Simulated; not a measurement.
# CH₃Cl₃SeSn: single points with varied inputs

Aim: run CH₃Cl₃SeSn under a spread of inputs, and see what each costs and gives.

Program: an electronic-structure code, Gaussian basis. Level of theory: the settings change from run to run. These are calculated values, not measurements.

### 1 The relaxed structure

The structure was relaxed beforehand with PBE0-D4 in a triple-zeta def2 set. Sn takes a core potential in def2 sets; no spin-orbit term is included.

9 atoms, charge 0, spin multiplicity 1.

Atoms are counted from 1 here; the program's logs count them from 0.

Bond lengths: C1–Se2 1.962 Å, C1–H7 1.089 Å, C1–H8 1.087 Å, C1–H9 1.087 Å, Se2–Sn3 2.484 Å, Sn3–Cl4 2.312 Å, Sn3–Cl5 2.300 Å, Sn3–Cl6 2.312 Å. Angles: Se2–C1–H7 105.0°, Se2–C1–H8 110.4°, Se2–C1–H9 110.4°, H7–C1–H8 109.7°, H7–C1–H9 109.7°, H8–C1–H9 111.4°, C1–Se2–Sn3 95.1°, Se2–Sn3–Cl4 111.9°, Se2–Sn3–Cl5 111.4°, Se2–Sn3–Cl6 111.8°, Cl4–Sn3–Cl5 108.4°, Cl4–Sn3–Cl6 104.7°, Cl5–Sn3–Cl6 108.4°.

Coordinates:

```mol
CH3Cl3SeSn
  3D, bonds by distance, orders not assigned

  9  8  0  0  0  0  0  0  0  0999 V2000
    0.0286   -1.1556    1.3190 C   0  0
    1.5535   -0.3066    0.4229 Se  0  0
    0.1702    1.0134   -1.1625 Sn  0  0
   -1.1716   -0.3416   -2.4689 Cl  0  0
    1.4797    2.2942   -2.5542 Cl  0  0
   -1.3038    2.4110   -0.0590 Cl  0  0
    0.4696   -1.7974    2.0802 H   0  0
   -0.5998   -0.4045    1.7916 H   0  0
   -0.5378   -1.7591    0.6137 H   0  0
  1  2  8  0
  2  3  8  0
  3  4  8  0
  3  5  8  0
  3  6  8  0
  1  7  8  0
  1  8  8  0
  1  9  8  0
M  END
```

### 2 r2SCAN/def2-SVPD

Set apart from the defaults: D3(BJ) dispersion.

File in.yaml:

```yaml
crystal:
  periodic: [false, false, false]
  atoms:
    - {symbol: C, position_ang: [0.028623, -1.155630, 1.319003]}
    - {symbol: Se, position_ang: [1.553494, -0.306633, 0.422934]}
    - {symbol: Sn, position_ang: [0.170164, 1.013443, -1.162485]}
    - {symbol: Cl, position_ang: [-1.171642, -0.341593, -2.468882]}
    - {symbol: Cl, position_ang: [1.479687, 2.294165, -2.554197]}
    - {symbol: Cl, position_ang: [-1.303836, 2.410955, -0.058982]}
    - {symbol: H, position_ang: [0.469603, -1.797379, 2.080246]}
    - {symbol: H, position_ang: [-0.599783, -0.404481, 1.791649]}
    - {symbol: H, position_ang: [-0.537810, -1.759146, 0.613715]}
basis:
  gaussian: {orbitals: def2-SVPD}
hamiltonian: {xc: {name: r2SCAN}, dispersion: d3bj}
```

Launch:

```
$ dft run in.yaml --threads 4 --pin off --events-out ev --progress --plain --max-ram 11315MiB
```

Standard output:

```text
Warning: the engine holds no damping parameters fitted to this dispersion correction and functional, so the run takes those fitted to r2scan beside the three-body term, which d3bj leaves out (hamiltonian.dispersion, under Limitations)
Functional definition: r2SCAN
  name "r2SCAN"
  cite "Furness, Kaplan, Ning, Perdew & Sun, J. Phys. Chem. Lett. 11, 8208 (2020) doi:10.1021/acs.jpclett.0c02405"
  cite "Furness, Kaplan, Ning, Perdew & Sun, J. Phys. Chem. Lett. 11, 9248 (2020) doi:10.1021/acs.jpclett.0c03077"
  parent r2scan
  parameter k0 = 0.174
  parameter k1 = 0.065
  parameter a1 = 4.9479
  exchange = r2scan_x(k0 = k0, k1 = k1, a1 = a1)
  correlation = r2scan_c
1993 factors; their error is unknown
mean field evaluation 1: about -109813.2146 eV, gradient 4.7e1 eV
mean field evaluation 2: about -109804.6838 eV, gradient 7.0e1 eV
mean field evaluation 4: about -109818.7329 eV, gradient 3.2e0 eV
mean field evaluation 8: about -109818.7649 eV, gradient 2.7e-1 eV
mean field evaluation 16: about -109818.7147 eV, gradient 5.9e-4 eV
mean field -109818.71471653 eV, -4035.7633280342 hartree, gradient 1.8e-5 eV, S^2 0.000000; 0 other end points of the search recorded, 0 dependent functions left out
reference -109818.71473960 eV, -4035.7633288817 hartree; 58, 58 occupied and 140, 140 virtual orbitals, 1993 factors
Total energy: -109818.82331201 eV, -4035.7673188446 hartree
```

It took 7.5 s on 4 threads of Arm Neoverse V1, shared host.

### 3 wPBEh/def2-mTZVP

Options: charge -1, multiplicity 2, high accuracy.

in.yaml: that of step 2 with these lines changed.

```diff
@@ -13,3 +13,6 @@
 basis:
-  gaussian: {orbitals: def2-SVPD}
-hamiltonian: {xc: {name: r2SCAN}, dispersion: d3bj}
+  gaussian: {orbitals: def2-mTZVP}
+total_charge: -1
+magnetization: {spin_polarized: true, initial_magnetization: 1}
+hamiltonian: {xc: {name: wPBEh}}
+accuracy: high
```

Same command.

Standard output, cut to the lines that bear on the results:

```text
Functional definition: wPBEh
  name "wPBEh"
  cite "Heyd, Scuseria & Ernzerhof, J. Chem. Phys. 118, 8207 (2003) doi:10.1063/1.1564060"
  cite "Krukau, Vydrov, Izmaylov & Scuseria, J. Chem. Phys. 125, 224106 (2006) doi:10.1063/1.2404663"
  cite "Heyd & Scuseria, J. Chem. Phys. 120, 7274 (2004) doi:10.1063/1.1668634"
  cite "Ernzerhof & Perdew, J. Chem. Phys. 109, 3313 (1998) doi:10.1063/1.476928"
  cite "Perdew, Burke & Ernzerhof, Phys. Rev. Lett. 77, 3865 (1996) doi:10.1103/PhysRevLett.77.3865"
  parent pbe
[...]
3226 factors; integrals over basis functions are off by at most 5.4e-8 eV
141 factors; integrals over basis functions are off by at most 1.6e-9 eV
[...]
mean field -109821.81963349 eV, -4035.8774316278 hartree, gradient 7.0e-8 eV, S^2 0.752528; 0 other end points of the search recorded, 0 dependent functions left out
reference -109821.81963777 eV, -4035.8774317849 hartree; 59, 58 occupied and 107, 108 virtual orbitals, 3226 factors
Total energy: -109821.81963777 eV, -4035.8774317849 hartree
```

Wall time 20 s (4 threads of Arm Neoverse V1, shared host); peak memory 1.6 GiB.

⟨S²⟩ 0.753.

### 4 revPBE0/def2-TZVPD

This run has multiplicity 3, restricted open-shell orbitals, coordinates scaled by 0.96, a grid of angular degree 23.

File in.yaml:

```yaml
crystal:
  periodic: [false, false, false]
  atoms:
    - {symbol: C, position_ang: [0.027478, -1.109405, 1.266242]}
    - {symbol: Se, position_ang: [1.491355, -0.294368, 0.406016]}
    - {symbol: Sn, position_ang: [0.163358, 0.972905, -1.115986]}
    - {symbol: Cl, position_ang: [-1.124777, -0.327929, -2.370126]}
    - {symbol: Cl, position_ang: [1.420499, 2.202398, -2.452029]}
    - {symbol: Cl, position_ang: [-1.251683, 2.314517, -0.056623]}
    - {symbol: H, position_ang: [0.450819, -1.725484, 1.997036]}
    - {symbol: H, position_ang: [-0.575792, -0.388302, 1.719983]}
    - {symbol: H, position_ang: [-0.516298, -1.688780, 0.589167]}
basis:
  gaussian: {orbitals: def2-TZVPD, final_grid: {core_spheres: 8, valence_spheres: 7, degree: 23}}
magnetization: {spin_polarized: false, initial_magnetization: 2}
hamiltonian: {xc: {name: revPBE0}}
output: {forces: true}
```

Same command.

Standard output, cut to the lines that bear on the results:

```text
Functional definition: revPBE0
  name "revPBE0"
  cite "Zhang & Yang, Phys. Rev. Lett. 80, 890 (1998) doi:10.1103/PhysRevLett.80.890"
  cite "Adamo & Barone, J. Chem. Phys. 110, 6158 (1999) doi:10.1063/1.478522"
  cite "Perdew, Burke & Ernzerhof, Phys. Rev. Lett. 77, 3865 (1996) doi:10.1103/PhysRevLett.77.3865"
[...]
2192 factors; their error is unknown
[...]
mean field -109827.02187326 eV, -4036.0686104131 hartree, gradient 3.6e-5 eV, S^2 2.000000; 5 other end points of the search recorded, 0 dependent functions left out
[...]
reference -109827.02196046 eV, -4036.0686136175 hartree; 59, 57 occupied and 256, 258 virtual orbitals, 2192 factors
Total energy: -109827.02196046 eV, -4036.0686136175 hartree
Atom 0 at     0.027478    -1.109405     1.266242 Å, force     0.700084     0.060283    -0.029359 eV/Å
Atom 1 at     1.491355    -0.294368     0.406016 Å, force     4.784568    -2.691238     3.332452 eV/Å
Atom 2 at     0.163358     0.972905    -1.115986 Å, force    -1.608872     1.197716    -1.458669 eV/Å
Atom 3 at    -1.124777    -0.327929    -2.370126 Å, force    -1.953192    -2.079906    -2.139773 eV/Å
Atom 4 at     1.420499     2.202398    -2.452029 Å, force     1.884027     1.692981    -1.831176 eV/Å
Atom 5 at    -1.251683     2.314517    -0.056623 Å, force    -2.163684     2.285477     1.680484 eV/Å
Atom 6 at     0.450819    -1.725484     1.997036 Å, force     0.612045    -1.007407     1.189560 eV/Å
Atom 7 at    -0.575792    -0.388302     1.719983 Å, force    -1.179087     1.394497     0.604952 eV/Å
Atom 8 at    -0.516298    -1.688780     0.589167 Å, force    -1.075890    -0.852403    -1.348470 eV/Å
Dipole moment:     0.384958    -0.736167     0.864176 e Å
```

Run time: 58 s. Hardware: 4 threads of Arm Neoverse V1, shared host; peak memory 2.4 GiB.

Largest force 6.422 eV/Å, dipole 5.76 D.

### 5 HF/def2-TZVP

Set apart from the defaults: density fitting with def2-universal-jkfit, a grid of angular degree 23, the search for lower states set to light.

File in.yaml:

```yaml
crystal:
  periodic: [false, false, false]
  atoms:
    - {symbol: C, position_ang: [0.028623, -1.155630, 1.319003]}
    - {symbol: Se, position_ang: [1.553494, -0.306633, 0.422934]}
    - {symbol: Sn, position_ang: [0.170164, 1.013443, -1.162485]}
    - {symbol: Cl, position_ang: [-1.171642, -0.341593, -2.468882]}
    - {symbol: Cl, position_ang: [1.479687, 2.294165, -2.554197]}
    - {symbol: Cl, position_ang: [-1.303836, 2.410955, -0.058982]}
    - {symbol: H, position_ang: [0.469603, -1.797379, 2.080246]}
    - {symbol: H, position_ang: [-0.599783, -0.404481, 1.791649]}
    - {symbol: H, position_ang: [-0.537810, -1.759146, 0.613715]}
basis:
  gaussian: {orbitals: def2-TZVP, fitting: {mean_field: def2-universal-jkfit}, final_grid: {core_spheres: 8, valence_spheres: 7, degree: 23}}
hamiltonian: {xc: {name: HF}}
scf: {lower_state_search: light}
```

Same command.

Standard output:

```text
Functional definition: HF
  name "HF"
  cite "Fock, Z. Phys. 61, 126 (1930) doi:10.1007/BF01340294"
  parent pbe
  exchange = exact_x
  correlation = 0
997 factors; integrals over basis functions are off by at most 4.3e-1 eV
mean field evaluation 1: about -109701.4134 eV, gradient 2.9e1 eV
mean field evaluation 2: about -109703.1918 eV, gradient 1.7e1 eV
mean field evaluation 4: about -109703.8722 eV, gradient 7.5e-1 eV
mean field -109703.87422588 eV, -4031.5430178444 hartree, gradient 1.5e-5 eV, S^2 0.000000; 0 other end points of the search recorded, 0 dependent functions left out
reference -109703.87422588 eV, -4031.5430178444 hartree; 58, 58 occupied and 200, 200 virtual orbitals, 997 factors
Total energy: -109703.87422588 eV, -4031.5430178444 hartree
```

Run time: 3.1 s. Hardware: 4 threads of Arm Neoverse V1, shared host; peak memory 0.65 GiB.

### 6 PBE0-DH/def2-SVPD

This run has unrestricted orbitals, the search for lower states set to full.

in.yaml: that of step 5 with these lines changed.

```diff
@@ -13,4 +13,5 @@
 basis:
-  gaussian: {orbitals: def2-TZVP, fitting: {mean_field: def2-universal-jkfit}, final_grid: {core_spheres: 8, valence_spheres: 7, degree: 23}}
-hamiltonian: {xc: {name: HF}}
-scf: {lower_state_search: light}
+  gaussian: {orbitals: def2-SVPD}
+magnetization: {spin_polarized: true, initial_magnetization: 0}
+hamiltonian: {xc: {name: PBE0-DH}}
+scf: {lower_state_search: full}
```

Launched as before.

Standard output, cut to the lines that bear on the results:

```text
Functional definition: PBE0-DH
  name "PBE0-DH"
  cite "Brémond & Adamo, J. Chem. Phys. 135, 024106 (2011) doi:10.1063/1.3604569"
  cite "Perdew, Burke & Ernzerhof, Phys. Rev. Lett. 77, 3865 (1996) doi:10.1103/PhysRevLett.77.3865"
[...]
1991 factors; integrals over basis functions are off by at most 8.9e-4 eV
[...]
mean field -109787.49880536 eV, -4034.6161644573 hartree, gradient 4.3e-6 eV, S^2 0.000000; 0 other end points of the search recorded, 0 dependent functions left out
29 core orbitals not correlated: weight in the atoms' cores, before any rotation towards them, 1.000 or more for the frozen orbitals, at most 0.000 for the correlated occupied ones
reference -109787.49883881 eV, -4034.6161656868 hartree; 29, 29 occupied and 140, 140 virtual orbitals, 1991 factors
second order -31.54626626 eV of doubles, -0.00000000 eV of singles
Total energy: -109791.44212209 eV, -4034.7610786746 hartree
```

It took 14 s on 4 threads of Arm Neoverse V1, shared host; peak memory 1.1 GiB.

⟨S²⟩ 0.000.

### 7 B97M-V/def2-TZVPP

This run has charge -1, multiplicity 2, atoms shaken by 0.15 Å, a grid of angular degree 23.

File in.yaml:

```yaml
crystal:
  periodic: [false, false, false]
  atoms:
    - {symbol: C, position_ang: [0.094008, -0.985457, 1.401349]}
    - {symbol: Se, position_ang: [1.692134, -0.486756, 0.458878]}
    - {symbol: Sn, position_ang: [0.144781, 1.010704, -1.255891]}
    - {symbol: Cl, position_ang: [-1.111117, -0.186096, -2.530735]}
    - {symbol: Cl, position_ang: [1.575123, 2.568169, -2.568824]}
    - {symbol: Cl, position_ang: [-1.176774, 2.482092, 0.040167]}
    - {symbol: H, position_ang: [0.543677, -1.528648, 2.108443]}
    - {symbol: H, position_ang: [-0.686580, -0.470357, 1.829827]}
    - {symbol: H, position_ang: [-0.743460, -1.874727, 0.620323]}
basis:
  gaussian: {orbitals: def2-TZVPP, final_grid: {core_spheres: 8, valence_spheres: 7, degree: 23}}
total_charge: -1
magnetization: {spin_polarized: true, initial_magnetization: 1}
hamiltonian: {xc: {name: B97M-V}}
output: {forces: true}
```

The command is unchanged.

Standard output, cut to the lines that bear on the results:

```text
Functional definition: B97M-V
  name "B97M-V"
  cite "Mardirossian & Head-Gordon, J. Chem. Phys. 142, 074111 (2015) doi:10.1063/1.4907719"
  cite "Becke, J. Chem. Phys. 107, 8554 (1997) doi:10.1063/1.475007"
  cite "Vydrov & Van Voorhis, J. Chem. Phys. 133, 244103 (2010) doi:10.1063/1.3521275"
  # Of w^i u^j: cxij and so on, Table III.
[...]
  gx(w, u) = cx00 + cx01*u + cx02*u^2 + (cx10 + cx11*u)*w
  gss(w, u) = css00 + css02*u^2 + css10*w + (css32*w^3 + css42*w^4)*u^2
  gos(w, u) = cos00 + cos01*u + cos03*u^3 + cos10*w + cos32*w^3*u^2
[...]
      + integral(e_c_pw_mod_opposite_spin*gos(b97_w_opposite, b97_u_opposite)) + vv10(b, c)
2014 factors; their error is unknown
[...]
mean field -109819.42128129 eV, -4035.7892938103 hartree, gradient 6.5e-5 eV, S^2 0.753499; 0 other end points of the search recorded, 0 dependent functions left out
[...]
Total energy: -109819.42135354 eV, -4035.7892964653 hartree
Atom 0 at     0.094008    -0.985457     1.401349 Å, force    -2.243540    -2.824087    -5.010514 eV/Å
Atom 1 at     1.692134    -0.486756     0.458878 Å, force     0.074533     0.542358    -0.037953 eV/Å
Atom 2 at     0.144781     1.010704    -1.255891 Å, force     3.898013     2.177945     2.555689 eV/Å
Atom 3 at    -1.111117    -0.186096    -2.530735 Å, force    -3.230138    -2.793456    -3.213455 eV/Å
Atom 4 at     1.575123     2.568169    -2.568824 Å, force     0.072786     0.162970    -0.343008 eV/Å
Atom 5 at    -1.176774     2.482092     0.040167 Å, force    -0.995801     0.813791     0.652111 eV/Å
Atom 6 at     0.543677    -1.528648     2.108443 Å, force     0.988378    -2.578237     2.747195 eV/Å
Atom 7 at    -0.686580    -0.470357     1.829827 Å, force    -1.047394     2.340269     0.510767 eV/Å
Atom 8 at    -0.743460    -1.874727     0.620323 Å, force     2.483162     2.158448     2.139169 eV/Å
Dipole moment:    -0.149295    -0.495458     0.224468 e Å
```

Wall time 15 s (4 threads of Arm Neoverse V1, shared host); peak memory 0.65 GiB.

Largest force 6.174 eV/Å, ⟨S²⟩ 0.753.

### 8 B97/def2-mTZVPP

This run has atoms shaken by 0.08 Å, the search for lower states set to off.

File in.yaml:

```yaml
crystal:
  periodic: [false, false, false]
  atoms:
    - {symbol: C, position_ang: [0.107043, -1.132985, 1.330691]}
    - {symbol: Se, position_ang: [1.605783, -0.360805, 0.425895]}
    - {symbol: Sn, position_ang: [0.209561, 1.133052, -1.146271]}
    - {symbol: Cl, position_ang: [-1.212718, -0.271307, -2.485095]}
    - {symbol: Cl, position_ang: [1.569359, 2.366418, -2.544373]}
    - {symbol: Cl, position_ang: [-1.354179, 2.331409, -0.117273]}
    - {symbol: H, position_ang: [0.515721, -1.839679, 2.176335]}
    - {symbol: H, position_ang: [-0.599838, -0.353475, 1.701880]}
    - {symbol: H, position_ang: [-0.522142, -1.595848, 0.560377]}
basis:
  gaussian: {orbitals: def2-mTZVPP}
hamiltonian: {xc: {name: B97}}
scf: {lower_state_search: off}
output: {forces: true}
```

The command is unchanged.

Standard output, cut to the lines that bear on the results:

```text
Functional definition: B97
  name "B97"
  cite "Becke, J. Chem. Phys. 107, 8554 (1997) doi:10.1063/1.475007"
[...]
      + integral(e_c_pw_opposite_spin*poly(b97_u_opposite, cos0, cos1, cos2))
[...]
1801 factors; integrals over basis functions are off by at most 9.5e-4 eV
[...]
mean field -109832.54744944 eV, -4036.2716715923 hartree, gradient 5.9e-6 eV, S^2 0.000000; 0 other end points of the search recorded, 0 dependent functions left out
[...]
reference -109832.54747725 eV, -4036.2716726144 hartree; 58, 58 occupied and 129, 129 virtual orbitals, 1801 factors
Total energy: -109832.54747725 eV, -4036.2716726144 hartree
Atom 0 at     0.107043    -1.132985     1.330691 Å, force    -1.379544    -0.641175     1.265935 eV/Å
Atom 1 at     1.605783    -0.360805     0.425895 Å, force     0.868656     0.937709    -0.700764 eV/Å
Atom 2 at     0.209561     1.133052    -1.146271 Å, force     1.045250    -2.196831    -0.768484 eV/Å
Atom 3 at    -1.212718    -0.271307    -2.485095 Å, force     0.391418     0.243496     0.186812 eV/Å
Atom 4 at     1.569359     2.366418    -2.544373 Å, force     0.207833     0.285432    -0.213039 eV/Å
Atom 5 at    -1.354179     2.331409    -0.117273 Å, force    -1.350006     1.335669     1.063533 eV/Å
Atom 6 at     0.515721    -1.839679     2.176335 Å, force    -1.038366     1.297348    -1.733264 eV/Å
Atom 7 at    -0.599838    -0.353475     1.701880 Å, force     0.884221    -0.386170     0.503795 eV/Å
Atom 8 at    -0.522142    -1.595848     0.560377 Å, force     0.370539    -0.875478     0.395476 eV/Å
Dipole moment:     0.089177    -0.206753     0.558819 e Å
Checks for a lower state left out: stability, starts, cluster_reference, orbital_swaps, neighbouring_geometries, increment
```

It took 7 s on 4 threads of Arm Neoverse V1, shared host.

Largest force 2.551 eV/Å, dipole 2.89 D.

### 9 SVWN5/def2-SVPD

This run has coordinates scaled by 1.12, high accuracy.

File in.yaml:

```yaml
crystal:
  periodic: [false, false, false]
  atoms:
    - {symbol: C, position_ang: [0.032058, -1.294305, 1.477283]}
    - {symbol: Se, position_ang: [1.739914, -0.343429, 0.473686]}
    - {symbol: Sn, position_ang: [0.190584, 1.135056, -1.301984]}
    - {symbol: Cl, position_ang: [-1.312240, -0.382584, -2.765148]}
    - {symbol: Cl, position_ang: [1.657249, 2.569465, -2.860701]}
    - {symbol: Cl, position_ang: [-1.460297, 2.700270, -0.066060]}
    - {symbol: H, position_ang: [0.525955, -2.013064, 2.329875]}
    - {symbol: H, position_ang: [-0.671757, -0.453019, 2.006647]}
    - {symbol: H, position_ang: [-0.602347, -1.970244, 0.687361]}
basis:
  gaussian: {orbitals: def2-SVPD}
hamiltonian: {xc: {name: SVWN5}}
accuracy: high
output: {forces: true}
```

Launched as before.

Standard output, cut to the lines that bear on the results:

```text
Functional definition: SVWN5
  name "SVWN5"
  cite "Dirac, Proc. Camb. Phil. Soc. 26, 376 (1930) doi:10.1017/S0305004100016108"
  cite "Slater, Phys. Rev. 81, 385 (1951) doi:10.1103/PhysRev.81.385"
  cite "Vosko, Wilk & Nusair, Can. J. Phys. 58, 1200 (1980) doi:10.1139/p80-159"
[...]
3932 factors; integrals over basis functions are off by at most 1.4e-8 eV
[...]
mean field -109584.57651608 eV, -4027.1589078722 hartree, gradient 5.3e-8 eV, S^2 0.000000; 1 other end points of the search recorded, 0 dependent functions left out
[...]
reference -109584.57652111 eV, -4027.1589080571 hartree; 58, 58 occupied and 140, 140 virtual orbitals, 3932 factors
Total energy: -109584.57652111 eV, -4027.1589080571 hartree
Atom 0 at     0.032058    -1.294305     1.477283 Å, force    -0.376625    -0.267067     0.287105 eV/Å
Atom 1 at     1.739914    -0.343429     0.473686 Å, force    -2.854539    -0.188141     0.069918 eV/Å
Atom 2 at     0.190584     1.135056    -1.301984 Å, force    -0.350354     0.198567    -0.245230 eV/Å
Atom 3 at    -1.312240    -0.382584    -2.765148 Å, force     1.167437     1.180299     1.153859 eV/Å
Atom 4 at     1.657249     2.569465    -2.860701 Å, force    -1.171267    -1.150782     1.250740 eV/Å
Atom 5 at    -1.460297     2.700270    -0.066060 Å, force     1.283272    -1.233287    -0.958711 eV/Å
Atom 6 at     0.525955    -2.013064     2.329875 Å, force    -0.903611     1.631394    -1.923558 eV/Å
Atom 7 at    -0.671757    -0.453019     2.006647 Å, force     1.677794    -1.726069    -1.243752 eV/Å
Atom 8 at    -0.602347    -1.970244     0.687361 Å, force     1.527894     1.555086     1.609630 eV/Å
Dipole moment:     0.219703    -0.615517     0.717349 e Å
```

Wall time 12 s (4 threads of Arm Neoverse V1, shared host); peak memory 1 GiB.

Largest force 2.862 eV/Å, dipole 4.66 D.

### 10 The runs in one table

| level | charge | multiplicity | geometry | functions | energy (eV) | time |
| --- | --- | --- | --- | --- | --- | --- |
| r2SCAN/def2-SVPD | 0 | 1 | relaxed | 198 | -109818.823 | 7.5 s |
| wPBEh/def2-mTZVP | -1 | 2 | relaxed | 166 | -109821.820 | 20 s |
| revPBE0/def2-TZVPD | 0 | 3 | scaled | 315 | -109827.022 | 58 s |
| HF/def2-TZVP | 0 | 1 | relaxed | 258 | -109703.874 | 3.1 s |
| PBE0-DH/def2-SVPD | 0 | 1 | relaxed | 198 | -109791.442 | 14 s |
| B97M-V/def2-TZVPP | -1 | 2 | shaken | 297 | -109819.421 | 15 s |
| B97/def2-mTZVPP | 0 | 1 | shaken | 187 | -109832.547 | 7 s |
| SVWN5/def2-SVPD | 0 | 1 | scaled | 198 | -109584.577 | 12 s |

### 11 Outcome

| quantity | value |
| --- | --- |
| runs | 8 |
| quickest | HF/def2-TZVP, 3.1 s |
| slowest | revPBE0/def2-TZVPD, 58 s |
| spread of total energies, same state and geometry | 114.9 eV |

**Reading.** revPBE0/def2-TZVPD took 19 times as long as HF/def2-TZVP. The jobs differ in tasks and options as well as level. Total energies at one charge and spin differ by 115 eV between levels, so only differences within one level mean anything.
